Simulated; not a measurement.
**MgSnO2: one candidate of a structure search**

The task: take a trial cell of MgSnO2 to zero force and stress.

Program: an electronic-structure code. Level of theory: DFT PBE, scalar-relativistic, plane waves, PAW. These are calculated values, not measurements.

## (1) The system as given

Symmetry: P4/mmm, No. 123, tetragonal system. The conventional cell has a = 2.938 Å, b = 2.938 Å, c = 6.768 Å, α = 90.00°, β = 90.00°, γ = 90.00°. Mg (site symmetry 4/mmm) has 8 O at 2.72 Å and 4 Mg at 2.94 Å as nearest neighbours. Sn (site symmetry 4/mmm) is surrounded by 8 O at 2.64 Å and 4 Sn at 2.94 Å. O (site symmetry 4mm) has 4 Sn at 2.64 Å and 4 Mg at 2.72 Å as nearest neighbours.

Structure file:

```cif
data_structure
_symmetry_space_group_name_H-M 'P4/mmm'
_symmetry_Int_Tables_number 123
_cell_length_a 2.9383
_cell_length_b 2.9383
_cell_length_c 6.7678
_cell_angle_alpha 90.000
_cell_angle_beta 90.000
_cell_angle_gamma 90.000
_cell_volume 58.43
loop_
_atom_site_label
_atom_site_type_symbol
_atom_site_symmetry_multiplicity
_atom_site_Wyckoff_symbol
_atom_site_fract_x
_atom_site_fract_y
_atom_site_fract_z
_atom_site_occupancy
Mg1 Mg 1 a 0.00000 0.00000 0.00000 1
Sn1 Sn 1 b 0.00000 0.00000 0.50000 1
O1 O 2 h 0.50000 0.50000 0.25864 1
```

The cell is invented: species swapped into a database cell of Zn2CuNi (P4/mmm, No. 123), with O on the Zn sites, Mg on the Cu sites and Sn on the Ni sites. The dimensions are guesses.

## (2) A first look at the guess

File input.yaml:

```yaml
crystal:
  lattice:
    - [2.93829516, 0.0, 0.0]
    - [0.0, 2.93829516, 0.0]
    - [0.0, 0.0, 6.76779134]
  atoms:
    - { symbol: Mg, position: [0.0, 0.0, 0.0] }
    - { symbol: Sn, position: [0.0, 0.0, 0.5] }
    - { symbol: O, position: [0.5, 0.5, 0.25864321] }
    - { symbol: O, position: [0.5, 0.5, 0.74135679] }
basis:
  ecutwfc: 420
kpoints:
  mp_grid: { grid: [6, 6, 4] }
hamiltonian:
  xc: pbe
scf:
  occupations: { method: gaussian, width: 0.1 }
  lower_state_search: "off"
output:
  forces: true
  stress: true
  eigenvalues: true
```

Started as:

```
> dft run input.yaml --threads 1 --pin off --max-ram 2560MiB --backend cpu --events-out ev --progress --plain --runs-dir out
```

The log of the run (excerpt; [...] marks lines left out):

```text
[...]
SCF converged after 6 iterations
Free energy (F): -9080.849154 eV
[...]
E sigma→0 (E₀):  -9080.848471 eV
Entropy (-TS):   -0.001366 eV (-0.341 meV/atom)
Fermi energy:    8.845887 eV
[...]
--- Forces (eV/Å), atoms counted from 1 ---
  atom   1  Mg    -0.00000000     0.00000000     0.00000000
  atom   2  Sn    -0.00000000     0.00000000     0.00000000
  atom   3  O     -0.00000000     0.00000000    -1.87221122
  atom   4  O     -0.00000000     0.00000000     1.87221122
[...]
--- Stress (GPa, compression-positive) ---
        3.075146       0.000000       0.000000
        0.000000       3.075146       0.000000
        0.000000       0.000000     -27.720069
  P = ⅓ Tr σ = -7.1899 GPa (-71.899 kbar)
--- Band table (eV; the first three rows and the last of 30) ---
  k-point 0: bands = ["-68.1296", "-34.8835", "-34.8835", "-34.8415", "-12.8589", "-12.5631", "-12.3004", "-12.3004", "-12.2804", "-8.8240", "-8.3280", "0.0492", "4.9310", "5.8846", "7.3199", "7.3199", "7.6945", "7.6945", "10.5125", "10.9812", "16.5734", "17.7375"]
[...]
```

It took 1.1 s on 1 thread of Intel Xeon 6975P-C (Granite Rapids), shared host; peak memory 0.39 GiB.

The probe gives pressure -7.2 GPa, largest force 1.87 eV/Å, gap on this mesh none (metal). A guess like this is first relaxed loosely on the coarse mesh.

## (3) A loose first relaxation

input.yaml, as its differences from that of step 2:

```diff
@@ -23 +23,6 @@
   eigenvalues: true
+relax:
+  adjacent_minimum: "off"
+  f_tol: 0.04
+  max_steps: 70
+  cell: { stress_tol: 0.4 }
```

Started as:

```
> dft run input.yaml --threads 1 --pin off --max-ram 2560MiB --backend cpu --events-out ev --progress --plain --runs-dir out
```

The log of the run:

```text
Warning: RAYON_NUM_THREADS=1 ignored (pool sized by the plan → 1); use --threads N
Engine: dft, x86_64-unknown-linux-gnu
Pseudopotentials: kind: paw
Pseudopotential: Mg, paw, valence charge 10, recommended cutoff 420 eV (normal), Mg.paw
Pseudopotential: Sn, paw, valence charge 14, recommended cutoff 420 eV (normal), Sn.paw
Pseudopotential: O, paw, valence charge 6, recommended cutoff 420 eV (normal), O.paw
Functional definition: PBE
  parameter kappa = 0.804
  parameter beta = 0.06672455060314922
  exchange = pbe_x(kappa = kappa, mu = beta*pi^2/3)
  correlation = pbe_c(beta = beta)
Crystal: 4 atoms, lattice volume = 58.430 Å³
Basis set: ecut = 420 eV, 1123 PW (Γ), exchange–correlation on 40×40×96 points (8 copies of the dense FFT grid, shifted against one another)
Bands: 22, of which v1, the nominal top of the filled ones, is band 18 counted from 1 (17 counted from 0)
Symmetry: 16 space group operations
Space group: P4/mmm (ITA 123), of the structure as read, at distance tolerance 3.9e-5 Å
k-points: 30 of 144
Non-local potential: Mg, projectors of the file, l = 0: 3, l = 1: 2, l = 2: 1
Non-local potential: Sn, projectors of the file, l = 0: 2, l = 1: 2, l = 2: 2, l = 3: 2
Non-local potential: O, projectors of the file, l = 0: 2, l = 1: 2, l = 2: 1
PAW form: soft (Blöchl's): semilocal exchange-correlation on the pseudo side does not see the compensation charge
PAW one-centre angular grid: Mg, 110 points (default); XC on 64 Gauss nodes
PAW one-centre angular grid: Sn, 590 points (default); XC on 64 Gauss nodes
PAW one-centre angular grid: O, 110 points (default); XC on 64 Gauss nodes
Initial density: superposition of atomic densities (neutral atoms: chi_scale 0, normalization atom), corrected by the library's trained network
Initial wavefunctions: pseudopotential atomic-orbital guess
Functional: x = pbe(κ = 0.804, μ = 0.2195149727645171), c = pbe(β = 0.06672455060314922)
SCF iter   1: F=—  HF=-9080.851755 eV  |F-HF|=—  |Δ(HF+E_count)|=         —  Δρ=4.70e-3  dr2=9.08e-3  ethr=1.77e-3  ⟨swp⟩=5.6  Hψ=2972  notcnv=0
preconditioner: auto → none  [insulator: Δε(μ)=0.284 eV  Ē_g=15.336 eV  σ=0.100 eV  W_gap=0.76  n_scr=16 (ndim 8)  ℏωp=25.7 eV  f_vac=0.000  D(μ)=0.26/eV (n_scr^D=0)  ε∞_Penn≈3.8]
SCF iter   2: F=—  HF=-9080.849174 eV  |F-HF|=—  |Δ(HF+E_count)|=   2.58e-3  Δρ=2.09e-3  dr2=1.25e-3  ethr=2.52e-5  ⟨swp⟩=2.3  Hψ=1213  notcnv=0
SCF iter   3: F=—  HF=-9080.849208 eV  |F-HF|=—  |Δ(HF+E_count)|=   3.45e-5  Δρ=2.77e-4  dr2=3.33e-5  ethr=3.47e-6  ⟨swp⟩=2.0  Hψ=1060  notcnv=0
SCF iter   4: F=—  HF=-9080.849153 eV  |F-HF|=—  |Δ(HF+E_count)|=   5.56e-5  Δρ=7.71e-5  dr2=1.82e-6  ethr=9.24e-8  ⟨swp⟩=2.0  Hψ=1063  notcnv=0
SCF iter   5: F=—  HF=-9080.849154 eV  |F-HF|=—  |Δ(HF+E_count)|=   1.59e-6  Δρ=1.69e-5  dr2=5.61e-7  ethr=5.06e-9  ⟨swp⟩=2.0  Hψ=1081  notcnv=0
SCF iter   6: F=-9080.849154 eV  HF=-9080.849154 eV  |F-HF|=3.64e-8  |Δ(HF+E_count)|=   9.11e-8  Δρ=5.89e-6  dr2=5.29e-8  ethr=2.78e-10  ⟨swp⟩=3.2  Hψ=2604  notcnv=0
SCF 1 converged in 6 iterations: F = -9080.849154 eV  dr2 = 5.29e-8
relax step   1: F+E_penalty+E_count = -9080.84915398 eV  Δ(F+E_penalty+E_count) = +0.000e0 eV  max|allowed force component| = 1.872e0 eV/Å  Δτ_max = 0.0000 Å  P = -7.190 GPa  Ω = 58.430 Å³  (6 SCF iters, dr2 threshold 1.00e-7 eV, accepted)
Crystal: 4 atoms, lattice volume = 56.301 Å³
Basis set: ecut = 420 eV, 1065 PW (Γ), exchange–correlation on 40×40×96 points (8 copies of the dense FFT grid, shifted against one another)
Initial density: handed on by an earlier stage of this run
Initial wavefunctions: those handed on with the density
iter 1 solved again at ethr=7.36e-5 eV; its pass at ethr=3.10e-3 eV (dr2=2.65e-2 eV) is discarded
SCF iter   1: F=—  HF=-9081.697439 eV  |F-HF|=—  |Δ(HF+E_count)|=         —  Δρ=1.18e-2  dr2=2.67e-2  ethr=7.36e-5  ⟨swp⟩=1.4  Hψ=3640  notcnv=0
preconditioner: auto → none  [insulator: Δε(μ)=0.370 eV  Ē_g=15.697 eV  σ=0.100 eV  W_gap=0.78  n_scr=16 (ndim 8)  ℏωp=26.2 eV  f_vac=0.000  D(μ)=0.27/eV (n_scr^D=0)  ε∞_Penn≈3.8]
SCF iter   2: F=—  HF=-9081.696393 eV  |F-HF|=—  |Δ(HF+E_count)|=   1.05e-3  Δρ=5.34e-3  dr2=4.16e-3  ethr=7.36e-5  ⟨swp⟩=2.0  Hψ=840  notcnv=0
SCF iter   3: F=—  HF=-9081.697693 eV  |F-HF|=—  |Δ(HF+E_count)|=   1.30e-3  Δρ=1.95e-3  dr2=7.49e-4  ethr=1.16e-5  ⟨swp⟩=2.0  Hψ=761  notcnv=0
SCF iter   4: F=—  HF=-9081.697847 eV  |F-HF|=—  |Δ(HF+E_count)|=   1.55e-4  Δρ=3.85e-4  dr2=1.92e-5  ethr=2.08e-6  ⟨swp⟩=2.0  Hψ=837  notcnv=0
SCF iter   5: F=—  HF=-9081.697825 eV  |F-HF|=—  |Δ(HF+E_count)|=   2.22e-5  Δρ=2.49e-5  dr2=2.08e-7  ethr=5.32e-8  ⟨swp⟩=2.1  Hψ=974  notcnv=0
SCF iter   6: F=-9081.697825 eV  HF=-9081.697825 eV  |F-HF|=3.88e-9  |Δ(HF+E_count)|=   3.16e-8  Δρ=4.82e-6  dr2=9.52e-9  ethr=5.77e-10  ⟨swp⟩=3.0  Hψ=2516  notcnv=0
SCF 2 converged in 6 iterations: F = -9081.697825 eV  dr2 = 9.52e-9
relax step   2: F+E_penalty+E_count = -9081.69782491 eV  Δ(F+E_penalty+E_count) = -8.487e-1 eV  max|allowed force component| = 1.379e0 eV/Å  Δτ_max = 0.1255 Å  P = -7.863 GPa  Ω = 56.301 Å³  energy of the carried Pulay correction = +5.933e-3 eV  (6 SCF iters, dr2 threshold 4.00e-7 eV, accepted)
Crystal: 4 atoms, lattice volume = 52.342 Å³
Basis set: ecut = 420 eV, 1009 PW (Γ), exchange–correlation on 40×40×96 points (8 copies of the dense FFT grid, shifted against one another)
iter 1 solved again at ethr=5.04e-5 eV; its pass at ethr=3.10e-3 eV (dr2=1.82e-2 eV) is discarded
SCF iter   1: F=—  HF=-9082.219259 eV  |F-HF|=—  |Δ(HF+E_count)|=         —  Δρ=9.96e-3  dr2=1.80e-2  ethr=5.04e-5  ⟨swp⟩=1.8  Hψ=3695  notcnv=0
preconditioner: auto → Kerker (q_TF=auto, 2.563 Å⁻¹)  [metal: Δε(μ)=0.096 eV  Ē_g=16.200 eV  σ=0.100 eV  W_gap=0.49  n_scr=16 (ndim 8)  ℏωp=27.2 eV  f_vac=0.000  D(μ)=0.43/eV (n_scr^D=2)]
SCF iter   2: F=—  HF=-9082.218230 eV  |F-HF|=—  |Δ(HF+E_count)|=   1.03e-3  Δρ=5.41e-3  dr2=5.72e-3  ethr=4.99e-5  ⟨swp⟩=1.0  Hψ=660  notcnv=0
preconditioner: auto → none  [insulator: Δε(μ)=0.105 eV  Ē_g=16.202 eV  σ=0.100 eV  W_gap=0.52  n_scr=16 (ndim 8)  ℏωp=27.2 eV  f_vac=0.000  D(μ)=0.42/eV (n_scr^D=2)  ε∞_Penn≈3.8]
SCF iter   3: F=—  HF=-9082.218602 eV  |F-HF|=—  |Δ(HF+E_count)|=   3.72e-4  Δρ=5.69e-4  dr2=2.74e-4  ethr=1.59e-5  ⟨swp⟩=2.0  Hψ=911  notcnv=0
SCF iter   4: F=—  HF=-9082.218500 eV  |F-HF|=—  |Δ(HF+E_count)|=   1.02e-4  Δρ=1.70e-4  dr2=3.26e-5  ethr=7.61e-7  ⟨swp⟩=2.1  Hψ=865  notcnv=0
SCF iter   5: F=—  HF=-9082.218494 eV  |F-HF|=—  |Δ(HF+E_count)|=   5.22e-6  Δρ=5.44e-5  dr2=8.85e-7  ethr=9.05e-8  ⟨swp⟩=2.0  Hψ=917  notcnv=0
SCF iter   6: F=-9082.218495 eV  HF=-9082.218495 eV  |F-HF|=7.77e-9  |Δ(HF+E_count)|=   2.12e-7  Δρ=1.73e-5  dr2=1.07e-7  ethr=1.11e-9  ⟨swp⟩=5.7  Hψ=2883  notcnv=0
SCF 3 converged in 6 iterations: F = -9082.218495 eV  dr2 = 1.07e-7
relax step   3: F+E_penalty+E_count = -9082.21849471 eV  Δ(F+E_penalty+E_count) = -5.207e-1 eV  max|allowed force component| = 4.649e-1 eV/Å  Δτ_max = 0.1420 Å  P = -3.782 GPa  Ω = 52.342 Å³  energy of the carried Pulay correction = +1.757e-2 eV  (6 SCF iters, dr2 threshold 4.00e-7 eV, accepted)
[... 13 lines left out ...]
relax step   4: F+E_penalty+E_count = -9082.27078635 eV  Δ(F+E_penalty+E_count) = -5.229e-2 eV  max|allowed force component| = 2.288e-1 eV/Å  Δτ_max = 0.0894 Å  P = +2.263 GPa  Ω = 49.267 Å³  energy of the carried Pulay correction = +2.721e-2 eV  (6 SCF iters, dr2 threshold 4.00e-7 eV, accepted)
[... 11 lines left out ...]
relax step   5: F+E_penalty+E_count = -9082.27855152 eV  Δ(F+E_penalty+E_count) = -7.765e-3 eV  max|allowed force component| = 3.667e-2 eV/Å  Δτ_max = 0.0292 Å  P = -0.282 GPa  Ω = 50.383 Å³  energy of the carried Pulay correction = +2.365e-2 eV  (6 SCF iters, dr2 threshold 4.00e-7 eV, accepted)
[... 12 lines left out ...]
relax step   6: F+E_penalty+E_count = -9082.26765874 eV  Δ(F+E_penalty+E_count) = +1.089e-2 eV  max|allowed force component| = 3.505e-2 eV/Å  Δτ_max = 0.0000 Å  P = -0.657 GPa  Ω = 50.383 Å³  stress off target by 7.04e-1 GPa  SCF on the basis re-selected at this cell (its energy is not comparable with the rows above)  (6 SCF iters)
[... 14 lines left out ...]
relax step   7: F+E_penalty+E_count = -9082.26954145 eV  Δ(F+E_penalty+E_count) = -1.883e-3 eV  max|allowed force component| = 1.918e-2 eV/Å  Δτ_max = 0.0031 Å  P = +0.150 GPa  Ω = 50.025 Å³  energy of the carried Pulay correction = +1.181e-3 eV  (6 SCF iters, dr2 threshold 4.00e-7 eV, accepted)
iter 1 solved again at ethr=9.05e-8 eV; its pass at ethr=3.10e-3 eV (dr2=3.26e-5 eV) is discarded
SCF iter   1: F=—  HF=-9082.268600 eV  |F-HF|=—  |Δ(HF+E_count)|=         —  Δρ=5.00e-5  dr2=1.85e-7  ethr=9.05e-8  ⟨swp⟩=3.1  Hψ=4822  notcnv=0
preconditioner: auto → none  [insulator: Δε(μ)=0.159 eV  Ē_g=16.526 eV  σ=0.100 eV  W_gap=0.55  n_scr=16 (ndim 8)  ℏωp=27.8 eV  f_vac=0.000  D(μ)=0.44/eV (n_scr^D=2)  ε∞_Penn≈3.8]
SCF iter   2: F=—  HF=-9082.268488 eV  |F-HF|=—  |Δ(HF+E_count)|=   1.12e-4  Δρ=2.22e-5  dr2=2.96e-8  ethr=5.14e-10  ⟨swp⟩=2.1  Hψ=1178  notcnv=0
iter 3 did not close the SCF: its close was put off for the readings that it lacked (scf_convergence_deferred on its scf_iter line)
SCF iter   3: F=-9082.268488 eV  HF=-9082.268488 eV  |F-HF|=1.99e-9  |Δ(HF+E_count)|=   9.24e-8  Δρ=3.28e-6  dr2=1.27e-9  ethr=8.23e-11  ⟨swp⟩=2.0  Hψ=931  notcnv=0
iter 4 did not close the SCF: its close was put off for the readings that it lacked (scf_convergence_deferred on its scf_iter line)
SCF iter   4: F=-9082.268488 eV  HF=-9082.268488 eV  |F-HF|=1.86e-10  |Δ(HF+E_count)|=   2.50e-9  Δρ=5.25e-7  dr2=2.67e-10  ethr=3.53e-12  ⟨swp⟩=2.0  Hψ=1167  notcnv=0
iter 5 did not close the SCF: its close was put off for the readings that it lacked (scf_convergence_deferred on its scf_iter line)
SCF iter   5: F=-9082.268488 eV  HF=-9082.268488 eV  |F-HF|=1.82e-12  |Δ(HF+E_count)|=  2.36e-11  Δρ=1.31e-7  dr2=4.85e-12  ethr=1.00e-12  ⟨swp⟩=2.0  Hψ=831  notcnv=0
SCF iter   6: F=-9082.268488 eV  HF=-9082.268488 eV  |F-HF|=3.64e-12  |Δ(HF+E_count)|=  1.82e-12  Δρ=4.98e-8  dr2=4.18e-13  ethr=1.00e-12  ⟨swp⟩=1.2  Hψ=1459  notcnv=0
SCF 8 converged in 6 iterations: F = -9082.268488 eV  dr2 = 4.18e-13
relax step   8: F+E_penalty+E_count = -9082.26848786 eV  Δ(F+E_penalty+E_count) = +1.054e-3 eV  max|allowed force component| = 1.906e-2 eV/Å  Δτ_max = 0.0000 Å  P = +0.123 GPa  Ω = 50.025 Å³  stress off target by 1.59e-1 GPa  SCF on the basis re-selected at this cell (its energy is not comparable with the rows above)  (6 SCF iters)
basis re-selected at this cell: Δ(F+E_penalty+E_count) = +1.054e-3 eV, ΔP = -0.027 GPa vs the last step (what re-selecting the basis moved, of the pressure what is left beyond the Pulay correction that the steps carried, after the strain that the cell walked since its last selection, with what the two solves' SCF thresholds leave and, on support functions, any second-order correction that the steps lacked; it is no measure of the basis error at this ecutwfc). This SCF's stress stands 1.59e-1 GPa from its target on what of the cell is left free (relax.cell.stress_tol is 4.00e-1 GPa) and its largest allowed force component is 1.91e-2 eV/Å (relax.f_tol is 4.00e-2 eV/Å): within both
SCF converged after 6 iterations
Free energy (F): -9082.268488 eV
Harris-Foulkes:  -9082.268488 eV  (|F-HF|=3.64e-12)
Internal energy: -9082.266310 eV  (E = F + TS)
E sigma→0 (E₀):  -9082.267399 eV
Entropy (-TS):   -0.002178 eV (-0.545 meV/atom)
Fermi energy:    10.888735 eV
--- Per-component energies (eV) ---
  E_band       = -350.450923
  E_kinetic    = 611.043937
  E_local      = -2519.137307  (includes V_loc(G=0)·N_el)
  E_nonlocal   = 158.020147
  E_hartree    = 1086.077085
  E_xc         = -561.915884
  E_vxc        = -324.983192  (∫ρ·V_xc dr)
  E_paw        = -4739.979618  (= ΣΔE_a)
  E_vpaw       = -447.553431  (= ΣTr[D̂ρ^β])
  E_aug_tail   = 0.004745  (compensation charges beyond the density's cutoff)
  E_ewald      = -3116.379416
  E_smearing   = -0.002178  (= −TS)
  E_closure    = 0.000000  (closes the sum)
  Σ components = -9082.268488   (vs F -9082.268488, Δ=0.00e0)
--- Forces (eV/Å), atoms counted from 1 ---
  atom   1  Mg     0.00000000    -0.00000000     0.00000000
  atom   2  Sn    -0.00000000    -0.00000000     0.00000000
  atom   3  O      0.00000000     0.00000000    -0.01905590
  atom   4  O      0.00000000     0.00000000     0.01905590
  max |Σ_I F_I| component: 8.67e-19 eV/Å
--- Stress (GPa, compression-positive) ---
        0.158668       0.000000       0.000000
        0.000000       0.158668       0.000000
        0.000000       0.000000       0.052283
  P = ⅓ Tr σ = 0.1232 GPa (1.232 kbar)
--- Band table (eV; the first three rows and the last of 30) ---
  k-point 0: bands = ["-64.6924", "-31.4680", "-31.4118", "-31.4118", "-11.3820", "-11.0913", "-10.7625", "-10.7625", "-10.7060", "-7.4418", "-6.5001", "1.0434", "7.6398", "8.1689", "8.9132", "8.9132", "9.4964", "9.4964", "12.7277", "15.0873", "19.4081", "19.4081"]
  k-point 1: bands = ["-64.6923", "-31.4681", "-31.4118", "-31.4118", "-11.3820", "-11.0907", "-10.7625", "-10.7625", "-10.7060", "-7.3415", "-6.6414", "1.2783", "6.4568", "8.9872", "8.9872", "9.4098", "9.4098", "9.4265", "12.0317", "15.9869", "19.4132", "19.4640"]
  k-point 2: bands = ["-64.6924", "-31.4681", "-31.4118", "-31.4118", "-11.3820", "-11.0900", "-10.7625", "-10.7625", "-10.7060", "-7.1729", "-6.8499", "1.5461", "5.7903", "9.1239", "9.1239", "9.2593", "9.2593", "10.5661", "11.0353", "17.3722", "18.0263", "19.5202"]
  k-point 29: bands = ["-64.6845", "-31.4573", "-31.4550", "-31.4550", "-11.1582", "-10.9462", "-10.9462", "-10.7620", "-10.5416", "-5.9816", "-5.4575", "6.2209", "6.2209", "6.5954", "6.5954", "7.7367", "8.6138", "9.0697", "11.8064", "11.8064", "12.7726", "19.2447"]
--- Relaxed structure (6 steps of the walk, 6 accepted, 2 SCFs on fresh bases) ---
  F+E_penalty+E_count = -9082.26848786 eV   max|allowed force component| = 1.906e-2 eV/Å   (the final SCF, on the basis selected at the relaxed cell)
  cell:  # Å, volume = 50.0254 Å³
    - [2.8818277135767576, -3.6458319576170118e-34, 0.0]
    - [7.291663915234024e-35, 2.8818277135767576, 0.0]
    - [0.0, 0.0, 6.023580322758069]
  atoms:
    - { symbol: Mg, position: [-3.043656451809955e-35, -1.3762063872537124e-36, 0.0] }
    - { symbol: Sn, position: [-1.003350470707067e-34, -3.0820622114542446e-35, 0.5] }
    - { symbol: O, position: [0.5, 0.5, 0.20977324889697416] }
    - { symbol: O, position: [0.5, 0.5, 0.7902267511030259] }
```

Run time: 11 s. Hardware: 1 thread of Intel Xeon 6975P-C (Granite Rapids), shared host; peak memory 0.41 GiB.

Relaxation path:

| step | energy from step 1 (eV/cell) | largest force component (eV/Å) | pressure (GPa) | volume (Å³) |
| --- | --- | --- | --- | --- |
| 1 | 0.0000 | 1.8722 | -7.19 | 58.43 |
| 2 | -0.8487 | 1.3789 | -7.86 | 56.30 |
| 3 | -1.3693 | 0.4649 | -3.78 | 52.34 |
| 4 | -1.4216 | 0.2288 | 2.26 | 49.27 |
| 5 | -1.4294 | 0.0367 | -0.28 | 50.38 |
| 6 | -1.4185 | 0.0351 | -0.66 | 50.38 |
| 7 | -1.4204 | 0.0192 | 0.15 | 50.03 |
| 8 | -1.4193 | 0.0191 | 0.12 | 50.03 |

Step 1 is the start. Steps 6, 8 each repeat the geometry before them on a plane-wave basis chosen anew, so the energy can jump there without any move.

|  | before | after | change |
| --- | --- | --- | --- |
| a (Å) | 2.938 | 2.882 | -1.9 % |
| b (Å) | 2.938 | 2.882 | -1.9 % |
| c (Å) | 6.768 | 6.024 | -11.0 % |
| volume (Å³/atom) | 14.61 | 12.51 | -14.4 % |
| shortest distance (Å) | 2.643 | 2.398 | -9.3 % |
| space group (0.01 Å) | P4/mmm | P4/mmm | same |

Forces and stress were held to the start's 16 operations: a distortion of lower symmetry was not tested.

(Part 1 of 2 ends here.)
